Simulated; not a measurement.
# C5H15NO4W: one molecule under many settings, part 2 of 2

Gaussian basis; the settings change from run to run. Earlier steps stand in the parts before.

## (7) r2SCANh/def2-SVPD

Set apart from the defaults: atoms shaken by 0.08 Å, D3(BJ) with three-body dispersion, the search for lower states set to full.

in.yaml reads:

```yaml
crystal:
  periodic: [false, false, false]
  atoms:
    - {symbol: C, position_ang: [-0.589167, -2.862948, -1.214579]}
    - {symbol: N, position_ang: [-0.268236, -1.470376, -0.699515]}
    - {symbol: W, position_ang: [0.197023, 0.032891, -0.278338]}
    - {symbol: O, position_ang: [-1.438080, 0.871576, 0.209788]}
    - {symbol: C, position_ang: [-2.560523, 0.400273, 1.159286]}
    - {symbol: O, position_ang: [-0.038545, 1.111018, -1.746116]}
    - {symbol: C, position_ang: [-1.088099, 1.632131, -2.567687]}
    - {symbol: O, position_ang: [0.503464, -0.338884, 1.667706]}
    - {symbol: C, position_ang: [0.587556, 0.933643, 2.541065]}
    - {symbol: O, position_ang: [2.194161, 0.309065, -0.369194]}
    - {symbol: C, position_ang: [3.016204, -0.374285, 0.289637]}
    - {symbol: H, position_ang: [-1.512289, -2.883497, -1.554999]}
    - {symbol: H, position_ang: [0.281852, -3.171238, -2.190837]}
    - {symbol: H, position_ang: [-0.369505, -3.629487, -0.388861]}
    - {symbol: H, position_ang: [-1.826392, -0.049521, 1.912473]}
    - {symbol: H, position_ang: [-3.031355, -0.277946, 0.726906]}
    - {symbol: H, position_ang: [-2.940684, 1.308945, 1.491307]}
    - {symbol: H, position_ang: [-1.376246, 0.986203, -3.483658]}
    - {symbol: H, position_ang: [-0.645182, 2.721579, -3.012038]}
    - {symbol: H, position_ang: [-1.818282, 1.954263, -1.941454]}
    - {symbol: H, position_ang: [0.693046, 0.404764, 3.539032]}
    - {symbol: H, position_ang: [1.615111, 1.496704, 2.307340]}
    - {symbol: H, position_ang: [-0.157994, 1.581613, 2.540155]}
    - {symbol: H, position_ang: [3.024696, -0.523786, 1.260841]}
    - {symbol: H, position_ang: [3.411234, -1.284620, -0.534530]}
    - {symbol: H, position_ang: [3.937715, 0.288279, 0.036066]}
basis:
  gaussian: {orbitals: def2-SVPD}
hamiltonian: {xc: {name: r2SCANh}, dispersion: d3bjatm}
scf: {lower_state_search: full}
output: {forces: true}
```

Run with:

```console
dft run in.yaml --threads 11 --pin off --events-out ev --progress --plain --max-ram 166912MiB --backend cuda --devices 0, --max-vram 75GiB
```

The log of the run, cut to the lines that bear on the results:

```text
Functional definition: r2SCANh
  name "r2SCANh"
  cite "Bursch, Neugebauer, Ehlert & Grimme, J. Chem. Phys. 156, 134105 (2022) doi:10.1063/5.0086040"
  cite "Furness, Kaplan, Ning, Perdew & Sun, J. Phys. Chem. Lett. 11, 8208 (2020) doi:10.1021/acs.jpclett.0c02405"
  cite "Furness, Kaplan, Ning, Perdew & Sun, J. Phys. Chem. Lett. 11, 9248 (2020) doi:10.1021/acs.jpclett.0c03077"
  parent r2scan
[...]
3036 factors; their error is unknown
[...]
mean field -16911.60413313 eV, -621.4899887955 hartree, gradient 2.2e-5 eV, S^2 0.000000; 4 other end points of the search recorded, 0 dependent functions left out
[...]
reference -16911.60415345 eV, -621.4899895422 hartree; 49, 49 occupied and 318, 318 virtual orbitals, 3036 factors
Total energy: -16911.84063318 eV, -621.4986800121 hartree
Atom 0 at    -0.589167    -2.862948    -1.214579 Å, force     8.574593     0.570590     0.895731 eV/Å
[...]
Atom 16 at    -2.940684     1.308945     1.491307 Å, force    -1.574466     1.315090     0.656818 eV/Å
Atom 17 at    -1.376246     0.986203    -3.483658 Å, force     0.377678     0.696487     1.714261 eV/Å
Atom 18 at    -0.645182     2.721579    -3.012038 Å, force    -1.092184    -2.890163     0.787773 eV/Å
Atom 19 at    -1.818282     1.954263    -1.941454 Å, force    -3.061468     0.470245     2.011492 eV/Å
Atom 20 at     0.693046     0.404764     3.539032 Å, force    -0.086493     1.197574    -0.721580 eV/Å
Atom 21 at     1.615111     1.496704     2.307340 Å, force    -2.094174    -1.133371     0.374747 eV/Å
Atom 22 at    -0.157994     1.581613     2.540155 Å, force    -4.192636     2.877752    -0.612082 eV/Å
Atom 23 at     3.024696    -0.523786     1.260841 Å, force    -0.875159    -1.392264     5.311670 eV/Å
Atom 24 at     3.411234    -1.284620    -0.534530 Å, force    -1.004930     0.994740     3.008068 eV/Å
Atom 25 at     3.937715     0.288279     0.036066 Å, force     0.341435    -1.180697     1.527663 eV/Å
Dipole moment:    -0.767284    -0.195378    -0.024189 e Å
```

It took 6.5 s on 1 × H100 with 11 threads of AMD EPYC 7R13, shared host; peak host memory 1.1 GiB.

Largest force 11.991 eV/Å, dipole 3.80 D.

## (8) B3LYP5/def2-mTZVPP

Options: charge -1, multiplicity 2, atoms shaken by 0.15 Å, a point charge of 0.50 e beside it, relativity set to none.

in.yaml reads:

```yaml
crystal:
  periodic: [false, false, false]
  atoms:
    - {symbol: C, position_ang: [-0.694702, -2.788017, -0.903038]}
    - {symbol: N, position_ang: [-0.227472, -1.500570, -0.348926]}
    - {symbol: W, position_ang: [0.044507, 0.326525, -0.377703]}
    - {symbol: O, position_ang: [-1.649508, 1.074334, 0.378649]}
    - {symbol: C, position_ang: [-2.539141, 0.434041, 1.241916]}
    - {symbol: O, position_ang: [0.078231, 1.239739, -1.717694]}
    - {symbol: C, position_ang: [-0.924832, 1.809747, -2.544138]}
    - {symbol: O, position_ang: [0.588448, -0.021911, 1.681175]}
    - {symbol: C, position_ang: [0.557638, 0.923134, 2.654044]}
    - {symbol: O, position_ang: [2.085512, 0.395740, -0.533431]}
    - {symbol: C, position_ang: [3.025328, -0.544420, -0.036410]}
    - {symbol: H, position_ang: [-1.062803, -2.671069, -1.558878]}
    - {symbol: H, position_ang: [0.160174, -3.018516, -2.009680]}
    - {symbol: H, position_ang: [-0.359827, -3.620514, -0.566312]}
    - {symbol: H, position_ang: [-1.956363, 0.155203, 2.332673]}
    - {symbol: H, position_ang: [-3.225906, -0.443892, 0.619422]}
    - {symbol: H, position_ang: [-2.970189, 1.117812, 1.465912]}
    - {symbol: H, position_ang: [-1.337149, 1.006870, -3.363466]}
    - {symbol: H, position_ang: [-0.730967, 2.767338, -2.989277]}
    - {symbol: H, position_ang: [-1.937211, 2.126285, -1.754100]}
    - {symbol: H, position_ang: [0.514613, 0.356380, 3.693862]}
    - {symbol: H, position_ang: [1.600099, 1.431098, 2.091463]}
    - {symbol: H, position_ang: [-0.155335, 1.610158, 2.504024]}
    - {symbol: H, position_ang: [2.897087, -0.456397, 1.504968]}
    - {symbol: H, position_ang: [3.257330, -1.188006, -0.244493]}
    - {symbol: H, position_ang: [4.085434, 0.578743, 0.326654]}
basis:
  gaussian: {orbitals: def2-mTZVPP, point_charges: [{charge: 0.50, position_ang: [8.481, -0.325, 0.178]}]}
total_charge: -1
magnetization: {spin_polarized: true, initial_magnetization: 1}
hamiltonian: {xc: {name: B3LYP5}, pseudopotentials: {relativity: none}}
```

The command is unchanged.

The log of the run, cut to the lines that bear on the results:

```text
Functional definition: B3LYP5
  name "B3LYP5"
  cite "Stephens, Devlin, Chabalowski & Frisch, J. Phys. Chem. 98, 11623 (1994) doi:10.1021/j100096a001"
  cite "Becke, Phys. Rev. A 38, 3098 (1988) doi:10.1103/PhysRevA.38.3098"
  cite "Lee, Yang & Parr, Phys. Rev. B 37, 785 (1988) doi:10.1103/PhysRevB.37.785"
  cite "Vosko, Wilk & Nusair, Can. J. Phys. 58, 1200 (1980) doi:10.1139/p80-159"
[...]
2928 factors; their error is unknown
[...]
mean field -16910.35723274 eV, -621.4441660512 hartree, gradient 1.7e-5 eV, S^2 0.755383; 5 other end points of the search recorded, 0 dependent functions left out
reference -16910.35763592 eV, -621.4441808681 hartree; 50, 49 occupied and 276, 277 virtual orbitals, 2928 factors
Total energy: -16910.35763592 eV, -621.4441808681 hartree
```

Wall time 5 s (1 × H100 with 11 threads of AMD EPYC 7R13, shared host); peak host memory 1 GiB.

⟨S²⟩ 0.755.

## (9) revPBE/ANO-RCC-VTZP

Set apart from the defaults: D4 dispersion.

in.yaml reads:

```yaml
crystal:
  periodic: [false, false, false]
  atoms:
    - {symbol: C, position_ang: [-0.516027, -2.833672, -1.189045]}
    - {symbol: N, position_ang: [-0.198766, -1.550849, -0.689253]}
    - {symbol: W, position_ang: [0.185010, 0.081279, -0.276413]}
    - {symbol: O, position_ang: [-1.485943, 0.905288, 0.238437]}
    - {symbol: C, position_ang: [-2.437262, 0.471102, 1.164232]}
    - {symbol: O, position_ang: [0.004734, 1.162540, -1.810687]}
    - {symbol: C, position_ang: [-1.009142, 1.767029, -2.548928]}
    - {symbol: O, position_ang: [0.456573, -0.167713, 1.623550]}
    - {symbol: C, position_ang: [0.713176, 0.895802, 2.495308]}
    - {symbol: O, position_ang: [2.069763, 0.323519, -0.401213]}
    - {symbol: C, position_ang: [3.157688, -0.341155, 0.165899]}
    - {symbol: H, position_ang: [-1.560378, -2.879672, -1.514845]}
    - {symbol: H, position_ang: [0.119342, -3.086714, -2.044271]}
    - {symbol: H, position_ang: [-0.364700, -3.593468, -0.414846]}
    - {symbol: H, position_ang: [-1.960877, 0.036477, 2.050828]}
    - {symbol: H, position_ang: [-3.086960, -0.293207, 0.720636]}
    - {symbol: H, position_ang: [-3.058827, 1.317456, 1.473374]}
    - {symbol: H, position_ang: [-1.327264, 1.112527, -3.368122]}
    - {symbol: H, position_ang: [-0.644155, 2.706950, -2.972857]}
    - {symbol: H, position_ang: [-1.869328, 1.972826, -1.901882]}
    - {symbol: H, position_ang: [0.792357, 0.514761, 3.517673]}
    - {symbol: H, position_ang: [1.653535, 1.404664, 2.242563]}
    - {symbol: H, position_ang: [-0.092063, 1.642216, 2.465966]}
    - {symbol: H, position_ang: [2.932575, -0.644887, 1.195322]}
    - {symbol: H, position_ang: [3.403443, -1.239566, -0.411650]}
    - {symbol: H, position_ang: [4.029194, 0.320165, 0.170120]}
basis:
  gaussian: {orbitals: ANO-RCC-VTZP}
hamiltonian: {xc: {name: revPBE}, dispersion: d4}
```

The command is unchanged.

The log of the run:

```text
Functional definition: revPBE
  name "revPBE"
  cite "Zhang & Yang, Phys. Rev. Lett. 80, 890 (1998) doi:10.1103/PhysRevLett.80.890"
  cite "Perdew, Burke & Ernzerhof, Phys. Rev. Lett. 77, 3865 (1996) doi:10.1103/PhysRevLett.77.3865"
  parameter kappa = 1.245
  parameter beta = 0.06672455060314922
  exchange = pbe_x(kappa = kappa, mu = beta*pi^2/3)
  correlation = pbe_c(beta = beta)
4019 factors; their error is unknown
mean field evaluation 1: about -454431.2036 eV, gradient 1.6e2 eV
mean field evaluation 2: about -454109.5571 eV, gradient 4.9e2 eV
mean field evaluation 4: about -454466.5253 eV, gradient 7.8e1 eV
mean field evaluation 8: about -454476.2343 eV, gradient 3.0e0 eV
mean field evaluation 16: about -454476.1648 eV, gradient 4.0e-2 eV
mean field -454476.16478593 eV, -16701.6910008741 hartree, gradient 4.9e-5 eV, S^2 0.000000; 0 other end points of the search recorded, 0 dependent functions left out
reference -454476.16496537 eV, -16701.6910074685 hartree; 79, 79 occupied and 535, 535 virtual orbitals, 4019 factors
Total energy: -454478.17715300 eV, -16701.7649540002 hartree
Relativity: scalar
```

It took 8.5 s on 1 × H100 with 11 threads of AMD EPYC 7R13, shared host; peak host memory 1.8 GiB.

## (10) PBEsol/def2-TZVPD

Options: unrestricted orbitals, a point charge of -1.00 e beside it, high accuracy.

Changes to in.yaml since step 9:

```diff
@@ -30,3 +30,6 @@
 basis:
-  gaussian: {orbitals: ANO-RCC-VTZP}
-hamiltonian: {xc: {name: revPBE}, dispersion: d4}
+  gaussian: {orbitals: def2-TZVPD, point_charges: [{charge: -1.00, position_ang: [7.563, -0.166, 0.573]}]}
+magnetization: {spin_polarized: true, initial_magnetization: 0}
+hamiltonian: {xc: {name: PBEsol}}
+accuracy: high
+output: {forces: true}
```

The command is unchanged.

The log of the run:

```text
Functional definition: PBEsol
  name "PBEsol"
  cite "Perdew et al., Phys. Rev. Lett. 100, 136406 (2008) doi:10.1103/PhysRevLett.100.136406"
  cite "Perdew, Burke & Ernzerhof, Phys. Rev. Lett. 77, 3865 (1996) doi:10.1103/PhysRevLett.77.3865"
  parent pbesol
  exchange = pbesol_x
  correlation = pbesol_c
9457 factors; integrals over basis functions are off by at most 1.1e-7 eV
mean field evaluation 1: about -16825.2696 eV, gradient 1.0e2 eV
mean field evaluation 2: about -16570.8056 eV, gradient 2.6e2 eV
mean field evaluation 4: about -16855.3181 eV, gradient 5.7e1 eV
mean field evaluation 8: about -16868.3121 eV, gradient 2.6e0 eV
mean field evaluation 16: about -16868.3423 eV, gradient 1.9e-2 eV
mean field -16868.34234825 eV, -619.9001475250 hartree, gradient 6.1e-8 eV, S^2 0.000000; 0 other end points of the search recorded, 0 dependent functions left out
the calculation of the forces begins
reference -16868.34235647 eV, -619.9001478273 hartree; 49, 49 occupied and 511, 511 virtual orbitals, 9457 factors
Total energy: -16868.34235647 eV, -619.9001478273 hartree
Atom 0 at    -0.516027    -2.833672    -1.189045 Å, force     0.134955     0.393666     0.147641 eV/Å
Atom 1 at    -0.198766    -1.550849    -0.689253 Å, force    -0.348216    -1.082160    -0.236842 eV/Å
Atom 2 at     0.185010     0.081279    -0.276413 Å, force     1.183803     0.726418     0.210846 eV/Å
Atom 3 at    -1.485943     0.905288     0.238437 Å, force    -0.396320     0.306030    -0.004940 eV/Å
Atom 4 at    -2.437262     0.471102     1.164232 Å, force     0.208343     0.133096    -0.202940 eV/Å
Atom 5 at     0.004734     1.162540    -1.810687 Å, force    -0.060277     0.244523    -0.349811 eV/Å
Atom 6 at    -1.009142     1.767029    -2.548928 Å, force     0.275955    -0.151537     0.160130 eV/Å
Atom 7 at     0.456573    -0.167713     1.623550 Å, force    -0.137438    -0.280102     0.146949 eV/Å
Atom 8 at     0.713176     0.895802     2.495308 Å, force     0.033072    -0.124331    -0.132731 eV/Å
Atom 9 at     2.069763     0.323519    -0.401213 Å, force    -0.814599     0.142204    -0.152575 eV/Å
Atom 10 at     3.157688    -0.341155     0.165899 Å, force     0.400590     0.059657     0.007552 eV/Å
Atom 11 at    -1.560378    -2.879672    -1.514845 Å, force    -0.360821    -0.047085    -0.123926 eV/Å
Atom 12 at     0.119342    -3.086714    -2.044271 Å, force     0.207582    -0.119640    -0.277760 eV/Å
Atom 13 at    -0.364700    -3.593468    -0.414846 Å, force     0.055824    -0.281329     0.235464 eV/Å
Atom 14 at    -1.960877     0.036477     2.050828 Å, force     0.195875    -0.165678     0.324721 eV/Å
Atom 15 at    -3.086960    -0.293207     0.720636 Å, force    -0.235387    -0.277703    -0.133282 eV/Å
Atom 16 at    -3.058827     1.317456     1.473374 Å, force    -0.245836     0.287924     0.136494 eV/Å
Atom 17 at    -1.327264     1.112527    -3.368122 Å, force    -0.131265    -0.210598    -0.297174 eV/Å
Atom 18 at    -0.644155     2.706950    -2.972857 Å, force     0.107475     0.335739    -0.159807 eV/Å
Atom 19 at    -1.869328     1.972826    -1.901882 Å, force    -0.329313     0.071969     0.252320 eV/Å
Atom 20 at     0.792357     0.514761     3.517673 Å, force     0.039168    -0.123229     0.351934 eV/Å
Atom 21 at     1.653535     1.404664     2.242563 Å, force     0.302008     0.147835    -0.081765 eV/Å
Atom 22 at    -0.092063     1.642216     2.465966 Å, force    -0.303381     0.268225    -0.021907 eV/Å
Atom 23 at     2.932575    -0.644887     1.195322 Å, force    -0.111797    -0.088433     0.335332 eV/Å
Atom 24 at     3.403443    -1.239566    -0.411650 Å, force     0.098200    -0.235812    -0.153267 eV/Å
Atom 25 at     4.029194     0.320165     0.170120 Å, force     0.329971     0.069256     0.019979 eV/Å
Dipole moment:     0.357132    -0.217028     0.088028 e Å
```

Run time: 13 s. Hardware: 1 × H100 with 11 threads of AMD EPYC 7R13, shared host; peak host memory 2.5 GiB.

Largest force 1.405 eV/Å, dipole 2.05 D, ⟨S²⟩ 0.000.

## (11) The runs in one table

| level | charge | multiplicity | geometry | functions | energy (eV) | time |
| --- | --- | --- | --- | --- | --- | --- |
| rPW86-PBE/def2-TZVPP | 0 | 1 | relaxed | 576 | -16969.705 | 4.6 s |
| B97/x2c-TZVPPall | 0 | 1 | shaken | 617 | -454468.911 | 7 s |
| PBE0-DH/def2-TZVPP | 0 | 1 | shaken | 576 | -16903.072 | 7 s |
| CAM-B3LYP/ANO-RCC-VTZP | 1 | 2 | shaken | 614 | -454468.808 | 31 s |
| wPBEh/ANO-RCC-VTZP | 0 | 1 | shaken | 614 | -454439.375 | 14 s |
| r2SCANh/def2-SVPD | 0 | 1 | shaken | 367 | -16911.841 | 6.5 s |
| B3LYP5/def2-mTZVPP | -1 | 2 | shaken, point charge | 326 | -16910.358 | 5 s |
| revPBE/ANO-RCC-VTZP | 0 | 1 | relaxed | 614 | -454478.177 | 8.5 s |
| PBEsol/def2-TZVPD | 0 | 1 | relaxed, point charge | 560 | -16868.342 | 13 s |

## (12) Outcome

The summary covers parts 1 to 2.

```
                                         quantity                         value
                                             runs                             9
                                         quickest   rPW86-PBE/def2-TZVPP, 4.6 s
                                          slowest  CAM-B3LYP/ANO-RCC-VTZP, 31 s
spread of total energies, same state and geometry                   437508.5 eV
```

**Reading.** Run time spans a factor of 7, from rPW86-PBE/def2-TZVPP to CAM-B3LYP/ANO-RCC-VTZP. The jobs differ in tasks and options as well as level. The totals spread over 437508 eV; they can't be compared across methods or bases. Some of these runs are scalar-relativistic and others not, which shifts the totals of all-electron atoms past neon by eV; core potentials, where a basis has them, take the core out of the total altogether. At the PBE0-D4/def2-TZVP geometry and in the same state, runs without warnings or point charges leave forces up to 1.13 eV/Å (rPW86-PBE/def2-TZVPP), against 12.0 eV/Å where the atoms were moved.
